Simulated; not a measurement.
# CH3AlFNS: a spread of methods and bases, part 2 of 2

Gaussian basis; the settings change from run to run. Earlier steps stand in the parts before.

## (7) SVWN5/def2-SVPD

Options: coordinates scaled by 0.92, high accuracy, the search for lower states set to full.

Contents of in.yaml:

```yaml
crystal:
  periodic: [false, false, false]
  atoms:
    - {symbol: F, position_ang: [-1.016341, 0.795277, 0.969804]}
    - {symbol: C, position_ang: [-0.084739, 0.219322, 0.307048]}
    - {symbol: S, position_ang: [1.358436, 0.935700, 0.708001]}
    - {symbol: N, position_ang: [-0.299426, 0.202917, -0.995335]}
    - {symbol: Al, position_ang: [-0.332681, -1.328415, -0.519051]}
    - {symbol: H, position_ang: [1.235179, 0.826531, 1.932115]}
    - {symbol: H, position_ang: [-0.270686, 0.988011, -1.493093]}
    - {symbol: H, position_ang: [-0.504827, -2.691782, -0.960825]}
basis:
  gaussian: {orbitals: def2-SVPD}
hamiltonian: {xc: {name: SVWN5}}
accuracy: high
scf: {lower_state_search: full}
output: {forces: true}
```

Started as:

```console
> dft run in.yaml --threads 2 --pin off --events-out ev --progress --plain --max-ram 4352MiB
```

The log of the run (excerpt; [...] marks lines left out):

```text
Functional definition: SVWN5
  name "SVWN5"
  cite "Dirac, Proc. Camb. Phil. Soc. 26, 376 (1930) doi:10.1017/S0305004100016108"
  cite "Slater, Phys. Rev. 81, 385 (1951) doi:10.1103/PhysRev.81.385"
  cite "Vosko, Wilk & Nusair, Can. J. Phys. 58, 1200 (1980) doi:10.1139/p80-159"
[...]
2714 factors; integrals over basis functions are off by at most 3.9e-9 eV
[...]
mean field -22608.52468686 eV, -830.8479576336 hartree, gradient 1.3e-8 eV, S^2 0.000000; 0 other end points of the search recorded, 0 dependent functions left out
[...]
reference -22608.52469154 eV, -830.8479578055 hartree; 27, 27 occupied and 111, 111 virtual orbitals, 2714 factors
Total energy: -22608.52469154 eV, -830.8479578055 hartree
Atom 0 at    -1.016341     0.795277     0.969804 Å, force    -4.350220     2.377093     3.118475 eV/Å
Atom 1 at    -0.084739     0.219322     0.307048 Å, force     1.278446    -0.873828     2.495137 eV/Å
Atom 2 at     1.358436     0.935700     0.708001 Å, force     4.651891     2.201458    -3.137806 eV/Å
Atom 3 at    -0.299426     0.202917    -0.995335 Å, force    -0.872229    -0.058815    -3.737252 eV/Å
Atom 4 at    -0.332681    -1.328415    -0.519051 Å, force    -0.269216    -5.724703     0.666542 eV/Å
Atom 5 at     1.235179     0.826531     1.932115 Å, force    -0.279916    -0.329360     4.475691 eV/Å
Atom 6 at    -0.270686     0.988011    -1.493093 Å, force     0.134825     4.689667    -3.101729 eV/Å
Atom 7 at    -0.504827    -2.691782    -0.960825 Å, force    -0.293581    -2.281511    -0.779058 eV/Å
Dipole moment:    -0.075542    -0.406639    -0.179830 e Å
```

Wall time 8.5 s (2 threads of Arm Neoverse V1, shared host); peak memory 0.5 GiB.

Largest force 6.028 eV/Å, dipole 2.17 D.

## (8) r2SCAN0/6-31G

Set apart from the defaults: atoms shaken by 0.08 Å.

Contents of in.yaml:

```yaml
crystal:
  periodic: [false, false, false]
  atoms:
    - {symbol: F, position_ang: [-1.143233, 0.833207, 1.102495]}
    - {symbol: C, position_ang: [-0.061469, 0.238027, 0.304538]}
    - {symbol: S, position_ang: [1.529546, 0.989378, 0.873082]}
    - {symbol: N, position_ang: [-0.242621, 0.160012, -0.932312]}
    - {symbol: Al, position_ang: [-0.318082, -1.498754, -0.628050]}
    - {symbol: H, position_ang: [1.251073, 0.877006, 2.206658]}
    - {symbol: H, position_ang: [-0.222360, 1.116101, -1.548125]}
    - {symbol: H, position_ang: [-0.461441, -2.827218, -0.966178]}
basis:
  gaussian: {orbitals: 6-31G}
hamiltonian: {xc: {name: r2SCAN0}}
output: {forces: true}
```

Same command.

The log of the run (excerpt; [...] marks lines left out):

```text
Functional definition: r2SCAN0
  name "r2SCAN0"
  cite "Bursch, Neugebauer, Ehlert & Grimme, J. Chem. Phys. 156, 134105 (2022) doi:10.1063/5.0086040"
  cite "Furness, Kaplan, Ning, Perdew & Sun, J. Phys. Chem. Lett. 11, 8208 (2020) doi:10.1021/acs.jpclett.0c02405"
  cite "Furness, Kaplan, Ning, Perdew & Sun, J. Phys. Chem. Lett. 11, 9248 (2020) doi:10.1021/acs.jpclett.0c03077"
  parent r2scan
[...]
709 factors; integrals over basis functions are off by at most 2.9e-4 eV
[...]
mean field -22713.30472302 eV, -834.6985529400 hartree, gradient 3.4e-5 eV, S^2 0.000000; 0 other end points of the search recorded, 0 dependent functions left out
[...]
reference -22713.30473346 eV, -834.6985533239 hartree; 27, 27 occupied and 32, 32 virtual orbitals, 709 factors
Total energy: -22713.30473346 eV, -834.6985533239 hartree
Atom 0 at    -1.143233     0.833207     1.102495 Å, force     0.465262     0.126077    -0.285315 eV/Å
Atom 1 at    -0.061469     0.238027     0.304538 Å, force     0.729690    -1.467015     8.679850 eV/Å
Atom 2 at     1.529546     0.989378     0.873082 Å, force     0.173975     0.409138     0.460653 eV/Å
Atom 3 at    -0.242621     0.160012    -0.932312 Å, force    -1.152841     6.514586   -11.439073 eV/Å
Atom 4 at    -0.318082    -1.498754    -0.628050 Å, force     0.340024     1.349474     2.472666 eV/Å
Atom 5 at     1.251073     0.877006     2.206658 Å, force     0.098493     0.083302    -0.031985 eV/Å
Atom 6 at    -0.222360     1.116101    -1.548125 Å, force    -0.209125    -3.144016     1.421441 eV/Å
Atom 7 at    -0.461441    -2.827218    -0.966178 Å, force    -0.445477    -3.871547    -1.278237 eV/Å
Dipole moment:    -0.060334    -0.695837    -0.502510 e Å
```

Run time: 3.6 s. Hardware: 2 threads of Arm Neoverse V1, shared host.

Largest force 13.214 eV/Å, dipole 4.13 D.

## (9) wB97/def2-TZVPD

This run has atoms shaken by 0.08 Å, the search for lower states set to light.

Contents of in.yaml:

```yaml
crystal:
  periodic: [false, false, false]
  atoms:
    - {symbol: F, position_ang: [-1.060757, 0.746570, 1.045405]}
    - {symbol: C, position_ang: [-0.003159, 0.120911, 0.251729]}
    - {symbol: S, position_ang: [1.357128, 0.921599, 0.701326]}
    - {symbol: N, position_ang: [-0.342074, 0.252085, -1.078924]}
    - {symbol: Al, position_ang: [-0.395048, -1.439121, -0.593148]}
    - {symbol: H, position_ang: [1.245696, 0.835200, 1.990384]}
    - {symbol: H, position_ang: [-0.412220, 1.080120, -1.736095]}
    - {symbol: H, position_ang: [-0.419841, -3.017009, -0.948407]}
basis:
  gaussian: {orbitals: def2-TZVPD}
hamiltonian: {xc: {name: wB97}}
scf: {lower_state_search: light}
```

Launched as before.

The log of the run (excerpt; [...] marks lines left out):

```text
Functional definition: wB97
  name "wB97"
  cite "Chai & Head-Gordon, J. Chem. Phys. 128, 084106 (2008) doi:10.1063/1.2834918"
  cite "Becke, J. Chem. Phys. 107, 8554 (1997) doi:10.1063/1.475007"
[...]
  # The coefficients of nought are those of the uniform gas.
[...]
      + integral(e_c_pw_opposite_spin*poly(b97_u_opposite, 1, cos1, cos2, cos3, cos4))
1260 factors; their error is unknown
516 factors; integrals over basis functions are off by at most 3.2e-5 eV
[...]
mean field -22724.61941178 eV, -835.1143600827 hartree, gradient 3.8e-5 eV, S^2 0.000000; 0 other end points of the search recorded, 0 dependent functions left out
reference -22724.61939405 eV, -835.1143594309 hartree; 27, 27 occupied and 203, 203 virtual orbitals, 1260 factors
Total energy: -22724.61939405 eV, -835.1143594309 hartree
```

Run time: 14 s. Hardware: 2 threads of Arm Neoverse V1, shared host; peak memory 0.53 GiB.

## (10) revPBE/ANO-RCC-VTZP

Contents of in.yaml:

```yaml
crystal:
  periodic: [false, false, false]
  atoms:
    - {symbol: F, position_ang: [-1.104719, 0.864431, 1.054134]}
    - {symbol: C, position_ang: [-0.092107, 0.238393, 0.333748]}
    - {symbol: S, position_ang: [1.476561, 1.017065, 0.769566]}
    - {symbol: N, position_ang: [-0.325463, 0.220562, -1.081886]}
    - {symbol: Al, position_ang: [-0.361610, -1.443929, -0.564186]}
    - {symbol: H, position_ang: [1.342586, 0.898403, 2.100125]}
    - {symbol: H, position_ang: [-0.294223, 1.073925, -1.622927]}
    - {symbol: H, position_ang: [-0.548725, -2.925850, -1.044374]}
basis:
  gaussian: {orbitals: ANO-RCC-VTZP}
hamiltonian: {xc: {name: revPBE}}
output: {forces: true}
```

Launched as before.

The log of the run (excerpt; [...] marks lines left out):

```text
Functional definition: revPBE
  name "revPBE"
  cite "Zhang & Yang, Phys. Rev. Lett. 80, 890 (1998) doi:10.1103/PhysRevLett.80.890"
  cite "Perdew, Burke & Ernzerhof, Phys. Rev. Lett. 77, 3865 (1996) doi:10.1103/PhysRevLett.77.3865"
[...]
1525 factors; their error is unknown
[...]
mean field -22767.53247286 eV, -836.6913859897 hartree, gradient 1.6e-5 eV, S^2 0.000000; 0 other end points of the search recorded, 0 dependent functions left out
[...]
reference -22767.53255994 eV, -836.6913891898 hartree; 27, 27 occupied and 173, 173 virtual orbitals, 1525 factors
Total energy: -22767.53255994 eV, -836.6913891898 hartree
Relativity: scalar
Atom 0 at    -1.104719     0.864431     1.054134 Å, force    -0.738008     0.412034     0.546265 eV/Å
Atom 1 at    -0.092107     0.238393     0.333748 Å, force     0.307391    -0.242701     0.051588 eV/Å
Atom 2 at     1.476561     1.017065     0.769566 Å, force     0.587625     0.251582    -0.129167 eV/Å
Atom 3 at    -0.325463     0.220562    -1.081886 Å, force    -0.093682     0.184216    -0.559133 eV/Å
Atom 4 at    -0.361610    -1.443929    -0.564186 Å, force    -0.027987    -0.777931     0.100891 eV/Å
Atom 5 at     1.342586     0.898403     2.100125 Å, force    -0.014781    -0.012382     0.310512 eV/Å
Atom 6 at    -0.294223     1.073925    -1.622927 Å, force     0.007408     0.343689    -0.233480 eV/Å
Atom 7 at    -0.548725    -2.925850    -1.044374 Å, force    -0.027968    -0.158506    -0.087475 eV/Å
Dipole moment:    -0.033440    -0.510830    -0.242470 e Å
```

Wall time 9.5 s (2 threads of Arm Neoverse V1, shared host); peak memory 0.35 GiB.

Largest force 1.006 eV/Å, dipole 2.72 D.

## (11) The runs in one table

```
              level  charge  multiplicity  geometry  functions  energy (eV)     time
        RPBE/STO-3G       0             1    shaken         36   -22449.919   0.66 s
B3LYP5/ANO-RCC-VTZP       0             3   relaxed        200   -22764.392  2.6 min
     HSE06/def2-SVP       0             1    shaken         93   -22701.208    5.5 s
    r2SCAN0/cc-pVDZ       0             1   relaxed         93   -22718.928    4.9 s
   B3LYP5/def2-SVPD       0             1   relaxed        138   -22710.315    4.8 s
    SVWN5/def2-SVPD       0             1    scaled        138   -22608.525    8.5 s
      r2SCAN0/6-31G       0             1    shaken         59   -22713.305    3.6 s
    wB97/def2-TZVPD       0             1    shaken        230   -22724.619     14 s
revPBE/ANO-RCC-VTZP       0             1   relaxed        200   -22767.533    9.5 s
```

## (12) Summary of results

What follows sums up all 2 parts.

| quantity | value |
| --- | --- |
| runs | 9 |
| quickest | RPBE/STO-3G, 0.66 s |
| slowest | B3LYP5/ANO-RCC-VTZP, 2.6 min |
| spread of total energies, same state and geometry | 57.2 eV |
| dipole, same state and geometry | 2.67 to 3.02 D |

What this shows: Run time spans a factor of 235, from RPBE/STO-3G to B3LYP5/ANO-RCC-VTZP. The jobs differ in tasks and options as well as level. Total energies at one charge and spin differ by 57 eV between levels, so only differences within one level mean anything. Some of these runs are scalar-relativistic and others not, which shifts the totals of all-electron atoms past neon by eV; core potentials, where a basis has them, take the core out of the total altogether. At the PBE0-D4/def2-TZVP geometry and in the same state, runs without warnings or point charges leave forces up to 1.01 eV/Å (revPBE/ANO-RCC-VTZP), against 13.2 eV/Å where the atoms were moved. At that geometry and state the dipole changes by 13 % between the lowest and highest value.
